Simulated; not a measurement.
## TePdSe under changes of volume

One of the cells (22.392 Å³/atom); the others are scaled copies at fixed shape and fractional positions:

```
Te Pd Se
1.0
     3.92744    0.00000    0.00000
    -1.96372    3.40126    0.00000
     0.00000    0.00000    5.02889
Te Pd Se
1 1 1
Direct
  0.00000 0.00000 0.73055
  0.33333 0.66667 0.00891
  0.66667 0.33333 0.26054
```

The cell comes from a database or a generator and needn't be the stable form of this composition.

```yaml
Program: an electronic-structure code
Functional: r2SCAN
Potentials_or_basis: built-in PAW
Cutoff: "500 eV (not typed: the program's choice for these potentials)"
k_mesh: 8 × 8 × 5
Occupations: fermi-dirac, width 0.05 eV
Spin: no spin polarisation
```

```csv
volume (Å³/atom),energy over the lowest point (meV/atom),pressure (GPa),largest force (eV/Å)
21.049,?,?,?
21.497,12.58,4.5,0.365
21.945,3.23,2.2,0.174
22.392,0.00,0.1,0.027
22.840,2.19,-1.7,0.156
23.288,9.19,-3.3,0.299
23.736,20.46,-4.7,0.430
```

What does the run at 21.049 Å³/atom give?

Energy over the lowest point 28.80 meV/atom; pressure 7.1 GPa; largest force 0.575 eV/Å.

Worked out: A Birch-Murnaghan fit of order 3 (a polynomial in V^(-2/3)) to the other rows has its minimum at 22.43 Å³/atom with B0 = V·E''(V) = 96 GPa and B' = 5.0 at fixed shape and positions, which overstates the stiffness. It gives 28.84 meV/atom at 21.049 Å³/atom, against the run's 28.80, and -dE/dV = 7.2 GPa, against 7.1.

Energies are extrapolated to zero smearing.

Caveats: the PAW data sets come from PBE, with cores solved anew for the run's functional, which leaves a small shift of forces and pressure.

Timing: 7 timed runs behind this (r2SCAN single point; inputs of 3 atoms) took 7.1 to 10 s of wall time each (median 8 s), on 2 threads of Arm Neoverse V2. Launch command: `dft run input.yaml --threads 2 --pin off --max-ram 5632MiB --backend cpu --events-out ev --progress --plain --runs-dir out`. The hosts were shared, so the times are rough. The program was a development build.
